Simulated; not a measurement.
# CrAs2 (C2/m): single point with PBE

Aim: the single point of CrAs2 with PBE.

Program: an electronic-structure code. These are calculated values, not measurements. Logs are shortened: lines on timing, memory, paths and dates and some standing lists are left out, and cuts for length are marked.

**1. The structure**

It takes space group C2/m (No. 12, monoclinic). Conventional cell: a = 8.846 Å, b = 3.200 Å, c = 7.406 Å, α = 90.00°, β = 120.08°, γ = 90.00°. As (site symmetry m) is surrounded by 3 As at 2.42 to 2.64 Å and 3 Cr at 2.45 to 2.50 Å. Around As (site symmetry m) lie 5 Cr at 2.52 to 2.65 Å and 3 As at 2.79 to 2.86 Å. Cr (site symmetry m) is surrounded by 8 As at 2.45 to 2.65 Å.

The cell comes from a database or a generator and needn't be the stable form of this composition.

**2. Single point, PBE, collinear spin, ferromagnetic start**

The input, input.yaml:

```yaml
crystal:
  lattice:
    - [4.423157484, -1.5998334345, 0.0]
    - [4.423157484, 1.5998334345, 0.0]
    - [-3.7122536332, 0.0, 6.4079709839]
  atoms:
    - { symbol: As, position: [0.14904296, 0.14904296, 0.03560684] }
    - { symbol: As, position: [0.85095704, 0.85095704, 0.96439316] }
    - { symbol: As, position: [0.59577277, 0.59577277, 0.3967979] }
    - { symbol: As, position: [0.40422723, 0.40422723, 0.6032021] }
    - { symbol: Cr, position: [0.84562609, 0.84562609, 0.29843162], spin: 4.5 }
    - { symbol: Cr, position: [0.15437391, 0.15437391, 0.70156838], spin: 4.5 }
hamiltonian:
  xc: pbe
  pseudopotentials: { kind: paw }
magnetization:
  spin_polarized: true
kpoints:
  mp_grid: { grid: [9, 9, 4] }
scf:
  occupations: { method: fermi_dirac, width: 0.05 }
output:
  forces: true
  stress: true
  eigenvalues: true
```

Potentials or basis: built-in PAW.

Started as:

```console
$ dft run input.yaml --threads 2 --pin off --max-ram 5120MiB --backend cpu --events-out ev --progress --plain --runs-dir out
```

The log of the run:

```text
Warning: RAYON_NUM_THREADS=2 ignored (pool sized by the plan → 2); use --threads N
Engine: dft, aarch64-unknown-linux-gnu
Pseudopotentials: kind: paw
Pseudopotential: As, paw, valence charge 15, recommended cutoff 420 eV (normal), As.paw
Pseudopotential: Cr, paw, valence charge 14, recommended cutoff 420 eV (normal), Cr.paw
Functional definition: PBE
  parameter kappa = 0.804
  parameter beta = 0.06672455060314922
  exchange = pbe_x(kappa = kappa, mu = beta*pi^2/3)
  correlation = pbe_c(beta = beta)
Crystal: 6 atoms, lattice volume = 90.690 Å³
Basis set: ecut = 420 eV, 1779 PW (Γ), exchange–correlation on 64×64×100 points (8 copies of the dense FFT grid, shifted against one another)
Bands: 59, of which v1, the nominal top of the filled ones, is band 44 counted from 1 (43 counted from 0)
Symmetry: 4 space group operations
Space group: C2/m (ITA 12), of the structure as read, at distance tolerance 4.5e-5 Å
Magnetic group: BNS 12.58 (UNI 65), of the structure as read, at distance tolerance 4.5e-5 Å
k-points: 95 of 324
Non-local potential: As, projectors of the file, l = 0: 2, l = 1: 2, l = 2: 3, l = 3: 1
Non-local potential: Cr, projectors of the file, l = 0: 3, l = 1: 2, l = 2: 3, l = 3: 1
PAW form: soft (Blöchl's): semilocal exchange-correlation on the pseudo side does not see the compensation charge
PAW one-centre angular grid: As, 590 points (default); XC on 64 Gauss nodes
PAW one-centre angular grid: Cr, 590 points (default); XC on 64 Gauss nodes
Initial density: superposition of atomic densities (chi_scale 0.1, normalization cell)
Starting moments: Σ|m| = 9 μB on 2 of 6 sites
Initial wavefunctions: pseudopotential atomic-orbital guess
Functional: x = pbe(κ = 0.804, μ = 0.2195149727645171), c = pbe(β = 0.06672455060314922)
SCF iter   1: F=—  HF=-26187.139497 eV  |F-HF|=—  |Δ(HF+E_count)|=         —  Δρ=1.97e-1 (↑1.97e-1 ↓9.12e-2)  dr2=1.35e1  dr2_m=1.66e1  M=1.526 μB ∫|m|=2.224 μB  β_m=0.30  ethr=3.10e-3  ⟨swp⟩=5.8  Hψ=37531  notcnv=0  defer=14
Mixer restart at iter 1: flushing history
preconditioner: auto → Kerker (q_TF=auto, 2.715 Å⁻¹)  [metal: Δε(μ)=0.007 eV  Ē_g=9.799 eV  σ=0.050 eV  W_gap=0.04  n_scr=30 (ndim 8)  ℏωp=22.1 eV  f_vac=0.000  D(μ)=3.07/eV (n_scr^D=20)]
spin=Collinear: Kerker preconditioning applied to the charge; magnetization (m = ρ↑ − ρ↓) channel mixes plain (no charge-response kernel on spin).
SCF iter   2: F=—  HF=-26182.713023 eV  |F-HF|=—  |Δ(HF+E_count)|=    4.43e0  Δρ=1.17e-1 (↑1.17e-1 ↓7.60e-2)  dr2=2.87e0  dr2_m=7.48e0  M=1.603 μB ∫|m|=2.326 μB  β_m=0.53  ethr=3.10e-3  ⟨swp⟩=2.8  Hψ=23763  notcnv=0  defer=905
SCF iter   3: F=—  HF=-26180.752028 eV  |F-HF|=—  |Δ(HF+E_count)|=    1.96e0  Δρ=3.53e-2 (↑3.53e-2 ↓3.48e-2)  dr2=2.46e-1  dr2_m=9.80e-1  M=1.030 μB ∫|m|=1.654 μB  β_m=0.72  ethr=3.10e-3  ⟨swp⟩=2.0  Hψ=14732  notcnv=0  defer=897
SCF iter   4: F=—  HF=-26180.770659 eV  |F-HF|=—  |Δ(HF+E_count)|=         —  Δρ=1.64e-2 (↑8.10e-3 ↓1.64e-2)  dr2=2.26e-1  dr2_m=1.15e-1  M=0.263 μB ∫|m|=0.530 μB  β_m=0.72  ethr=2.80e-4  ⟨swp⟩=2.8  Hψ=17193  notcnv=0  defer=850
Mixer restart at iter 4: flushing history
SCF iter   5: F=—  HF=-26180.740366 eV  |F-HF|=—  |Δ(HF+E_count)|=   3.03e-2  Δρ=9.12e-3 (↑9.12e-3 ↓7.46e-3)  dr2=3.62e-2  dr2_m=5.19e-2  M=0.142 μB ∫|m|=0.296 μB  β_m=0.86  ethr=2.56e-4  ⟨swp⟩=2.0  Hψ=14706  notcnv=0  defer=849
SCF iter   6: F=—  HF=-26180.747337 eV  |F-HF|=—  |Δ(HF+E_count)|=   6.97e-3  Δρ=4.00e-3 (↑1.14e-3 ↓4.00e-3)  dr2=1.25e-2  dr2_m=4.04e-3  M=0.042 μB ∫|m|=0.090 μB  β_m=0.82  ethr=4.11e-5  ⟨swp⟩=2.1  Hψ=21659  notcnv=0  defer=847
SCF iter   7: F=—  HF=-26180.739499 eV  |F-HF|=—  |Δ(HF+E_count)|=   7.84e-3  Δρ=2.01e-3 (↑2.01e-3 ↓1.72e-3)  dr2=1.62e-2  dr2_m=2.73e-5  M=0.005 μB ∫|m|=0.010 μB  β_m=0.87  ethr=1.42e-5  ⟨swp⟩=2.0  Hψ=22172  notcnv=0  defer=843
SCF iter   8: F=—  HF=-26180.739051 eV  |F-HF|=—  |Δ(HF+E_count)|=   4.49e-4  Δρ=6.04e-4 (↑6.04e-4 ↓3.28e-4)  dr2=3.34e-4  dr2_m=1.49e-4  M=0.007 μB ∫|m|=0.013 μB  β_m=0.86  ethr=1.42e-5  ⟨swp⟩=2.0  Hψ=14714  notcnv=0  defer=834
SCF iter   9: F=—  HF=-26180.738873 eV  |F-HF|=—  |Δ(HF+E_count)|=   1.77e-4  Δρ=2.11e-4 (↑1.99e-4 ↓2.11e-4)  dr2=2.54e-5  dr2_m=3.18e-5  M=0.003 μB ∫|m|=0.006 μB  β_m=0.77  ethr=3.79e-7  ⟨swp⟩=2.0  Hψ=18568  notcnv=0  defer=834
SCF iter  10: F=—  HF=-26180.738842 eV  |F-HF|=—  |Δ(HF+E_count)|=   3.17e-5  Δρ=6.15e-5 (↑6.15e-5 ↓5.44e-5)  dr2=1.85e-5  dr2_m=7.06e-8  M=-0.000 μB ∫|m|=0.000 μB  β_m=0.89  ethr=2.88e-8  ⟨swp⟩=2.0  Hψ=18653  notcnv=0  defer=834
SCF iter  11: F=—  HF=-26180.738848 eV  |F-HF|=—  |Δ(HF+E_count)|=   6.41e-6  Δρ=2.78e-5 (↑2.05e-5 ↓2.78e-5)  dr2=3.94e-6  dr2_m=2.85e-8  M=0.000 μB ∫|m|=0.000 μB  β_m=0.94  ethr=2.10e-8  ⟨swp⟩=2.2  Hψ=14086  notcnv=0  defer=834
SCF iter  12: F=—  HF=-26180.738848 eV  |F-HF|=—  |Δ(HF+E_count)|=   4.75e-8  Δρ=6.04e-6 (↑3.94e-6 ↓6.04e-6)  dr2=8.45e-8  dr2_m=1.30e-8  M=-0.000 μB ∫|m|=0.000 μB  β_m=0.97  ethr=4.48e-9  ⟨swp⟩=2.0  Hψ=13693  notcnv=0  defer=834
SCF iter  13: F=—  HF=-26180.738848 eV  |F-HF|=—  |Δ(HF+E_count)|=   6.69e-9  Δρ=1.91e-6 (↑1.91e-6 ↓1.73e-6)  dr2=3.54e-8  dr2_m=1.32e-9  M=-0.000 μB ∫|m|=0.000 μB  β_m=0.95  ethr=9.61e-11  ⟨swp⟩=2.0  Hψ=17997  notcnv=0  defer=834
SCF iter  14: F=—  HF=-26180.738848 eV  |F-HF|=—  |Δ(HF+E_count)|=   8.06e-9  Δρ=1.43e-6 (↑1.43e-6 ↓8.01e-7)  dr2=1.05e-8  dr2_m=1.35e-10  M=-0.000 μB ∫|m|=0.000 μB  β_m=0.89  ethr=4.03e-11  ⟨swp⟩=2.0  Hψ=17848  notcnv=0  defer=834
SCF iter  15: F=-26180.738848 eV  HF=-26180.738848 eV  |F-HF|=3.91e-9  |Δ(HF+E_count)|=  3.93e-10  Δρ=9.87e-7 (↑9.13e-7 ↓9.87e-7)  dr2=4.53e-9  dr2_m=3.50e-12  M=0.000 μB ∫|m|=0.000 μB  ethr=1.19e-11  ⟨swp⟩=6.9  Hψ=41577  notcnv=0
SCF 1 converged in 15 iterations: F = -26180.738848 eV  dr2 = 4.53e-9
WARN: the starting moments were not kept: the SCF closed with an absolute magnetisation of 8.4e-6 μB, where they sum to 9 μB in size (2 sites). That is at most 0.1 of that sum. Measured as dr2_m measures the in/out step, that magnetisation stands 2.0e-11 eV from none, at or under the dr2_threshold of 1.0e-7 eV: it is no larger than a step whose dr2_m would equal this threshold. The system may hold no moment; this SCF shows only that its start led to no more than that. To try another start: raise the starting moments (crystal.atoms[].spin, magnetization.per_species, magnetization.initial_magnetization, or on a non-collinear deck that types none of these the spinor_matrix: blocks that start its atoms; where the total moment is fixed, keep their sum and leave initial_magnetization as it is; typed ones take the place of any that the run laid by itself, positive ones on a crystal's lanthanoids without a Hubbard term where scf.initial_density.shell_occupations: [] is typed) or, if the notice of its spin-set hold's release reads "site moments contracting" or "site moments show no strong build", lengthen the hold (scf.mixing.spin_hold: { on: { confirm: 4 } }). Each may lead to a state that holds a moment. A second SCF, from the converged charge density, with the starting moments and any scf.initial_density.shell_occupations laid on it anew, would have followed, and was not run: the deck does not ask for one (magnetization.retry_lost_moments is false, the default). To let it run, set magnetization.retry_lost_moments: true and run the deck again, where that key's refused combinations let it; where memory then withholds it, that run's warning says so.
SCF converged after 15 iterations
Magnetization: 0.0000 μB (44.0000 up, 44.0000 down)
Absolute magnetization: 0.0000 μB (∫|ρ↑−ρ↓|, with the PAW one-centre terms)
Spin contamination: 0.0000 ħ² per cell (⟨S²⟩ above its minimum at these occupations)
Per-site moments (μB) at R_I (Å): [(-1.9907743217250332e-7, 0.9966350320767313), (-1.990774320580479e-7, 0.9966350320767313), (-3.996872240047758e-7, 1.0411710984409521), (-3.996872239405604e-7, 1.0411710984409521), (2.8938633031318e-6, 1.008613725555802), (2.893863303088333e-6, 1.008613725555802)]
Free energy (F): -26180.738848 eV
Harris-Foulkes:  -26180.738848 eV  (|F-HF|=3.91e-9)
Internal energy: -26180.717640 eV  (E = F + TS)
E sigma→0 (E₀):  -26180.728244 eV
Entropy (-TS):   -0.021208 eV (-3.535 meV/atom)
Fermi energy:    15.893911 eV
--- Per-component energies (eV) ---
  E_band       = -1020.835842
  E_kinetic    = 1109.022019
  E_local      = -8242.870188  (includes V_loc(G=0)·N_el)
  E_nonlocal   = -2520.702752
  E_hartree    = 4435.815638
  E_xc         = -600.920433
  E_vxc        = -680.051294  (∫ρ·V_xc dr)
  E_paw        = -9735.160725  (= ΣΔE_a)
  E_vpaw       = 442.137142  (= ΣTr[D̂ρ^β])
  E_aug_tail   = 0.000753  (compensation charges beyond the density's cutoff)
  E_ewald      = -10625.901952
  E_smearing   = -0.021208  (= −TS)
  E_closure    = -0.000000  (closes the sum)
  Σ components = -26180.738848   (vs F -26180.738848, Δ=0.00e0)
--- Forces (eV/Å), atoms counted from 1 ---
  atom   1  As    -0.00352813     0.00000000    -0.02105162
  atom   2  As     0.00352813     0.00000000     0.02105162
  atom   3  As     0.20376322     0.00000000    -0.16628882
  atom   4  As    -0.20376322     0.00000000     0.16628882
  atom   5  Cr    -0.00237561     0.00000000     0.15320046
  atom   6  Cr     0.00237561     0.00000000    -0.15320046
  max |Σ_I F_I| component: 2.78e-17 eV/Å
--- Stress (GPa, compression-positive) ---
        3.550630       0.000000       0.476070
        0.000000       2.456441       0.000000
        0.476070       0.000000       2.521142
  P = ⅓ Tr σ = 2.8427 GPa (28.427 kbar)
--- Band table (eV; the first three rows and the last of 190) ---
  k-point 0 ↑: bands = ["-55.8428", "-55.8347", "-27.3180", "-27.2949", "-27.2862", "-27.2334", "-27.1149", "-27.1061", "-20.4520", "-20.4107", "-20.3862", "-20.3753", "-20.3382", "-20.3125", "-20.3008", "-20.2984", "-20.2951", "-20.2666", "-20.1806", "-20.1749", "-20.1720", "-20.1630", "-20.1621", "-20.1580", "-20.1499", "-20.1471", "-20.1466", "-20.1299", "0.4931", "2.6563", "5.2778", "6.9683", "8.9427", "10.1594", "10.6196", "12.6583", "13.5832", "13.6236", "13.7131", "13.8810", "14.3392", "14.5501", "14.7589", "15.5409", "16.2804", "17.3115", "17.6261", "18.0368", "18.0564", "18.2842", "19.1297", "19.1862", "19.2843", "20.7266", "21.3424", "22.2512", "23.3312", "24.0538", "25.8584"]
  k-point 1 ↑: bands = ["-55.8427", "-55.8348", "-27.3172", "-27.2948", "-27.2862", "-27.2341", "-27.1149", "-27.1060", "-20.4520", "-20.4107", "-20.3862", "-20.3752", "-20.3382", "-20.3125", "-20.3008", "-20.2983", "-20.2951", "-20.2665", "-20.1807", "-20.1749", "-20.1720", "-20.1629", "-20.1621", "-20.1582", "-20.1499", "-20.1472", "-20.1466", "-20.1299", "0.6557", "2.2227", "5.6340", "7.0252", "9.1326", "10.1635", "10.5112", "12.7190", "12.9668", "13.5148", "13.7843", "14.1238", "14.3989", "14.4613", "14.6217", "15.5535", "16.4804", "17.0675", "17.2156", "17.6658", "18.1135", "18.4497", "19.1325", "19.5792", "19.9001", "20.5903", "21.7847", "22.4076", "23.2367", "24.1443", "25.3781"]
  k-point 2 ↑: bands = ["-55.8427", "-55.8348", "-27.3165", "-27.2948", "-27.2862", "-27.2349", "-27.1149", "-27.1060", "-20.4520", "-20.4107", "-20.3862", "-20.3752", "-20.3381", "-20.3125", "-20.3008", "-20.2983", "-20.2950", "-20.2665", "-20.1808", "-20.1749", "-20.1720", "-20.1629", "-20.1621", "-20.1583", "-20.1498", "-20.1472", "-20.1465", "-20.1300", "0.9184", "1.7476", "5.9146", "7.0846", "9.4915", "10.0586", "10.5673", "11.7789", "13.4540", "13.5094", "13.6764", "13.9972", "14.2200", "14.6451", "15.0682", "15.1255", "16.7196", "16.8851", "17.0359", "17.4200", "17.8990", "18.5166", "19.1541", "20.1892", "20.2543", "20.3540", "22.0435", "22.4950", "23.8023", "23.8481", "25.1672"]
  k-point 94 ↓: bands = ["-55.8423", "-55.8343", "-27.3175", "-27.3012", "-27.2923", "-27.2329", "-27.1159", "-27.1055", "-20.4743", "-20.4488", "-20.3726", "-20.3347", "-20.3318", "-20.3193", "-20.3045", "-20.2942", "-20.2786", "-20.2726", "-20.1828", "-20.1764", "-20.1681", "-20.1665", "-20.1621", "-20.1572", "-20.1570", "-20.1422", "-20.1416", "-20.1298", "2.3238", "2.6250", "4.1482", "4.3394", "9.2129", "9.4779", "12.5643", "12.9970", "13.6237", "13.7031", "14.1114", "14.3483", "14.6312", "14.7639", "15.1017", "15.1981", "16.3606", "16.6607", "17.3764", "17.4777", "18.1915", "18.9594", "19.1096", "19.4098", "20.0927", "20.3131", "22.3483", "22.6425", "23.8958", "24.4864", "24.8817"]
```

Wall time 42 s (2 threads of Arm Neoverse V2, shared host); peak memory 0.9 GiB.

Results:

| Quantity | Value |
| --- | --- |
| Free energy | -26180.7388 eV |
| Pressure | 2.8 GPa |
| Largest force | 0.263 eV/Å |
| Band gap on the k mesh | none (metal or under the smearing width) |
| Net moment | 0.00 μB per cell |
| Absolute moment | 0.00 μB per cell |

Forces on the atoms (eV/Å):
```
As  -0.004  0.000 -0.021
As   0.004  0.000  0.021
As   0.204  0.000 -0.166
As  -0.204  0.000  0.166
Cr  -0.002  0.000  0.153
Cr   0.002  0.000 -0.153
```

Caveat: the starting moments collapsed, and a magnetic state may lie lower; the starting moments weren't kept.
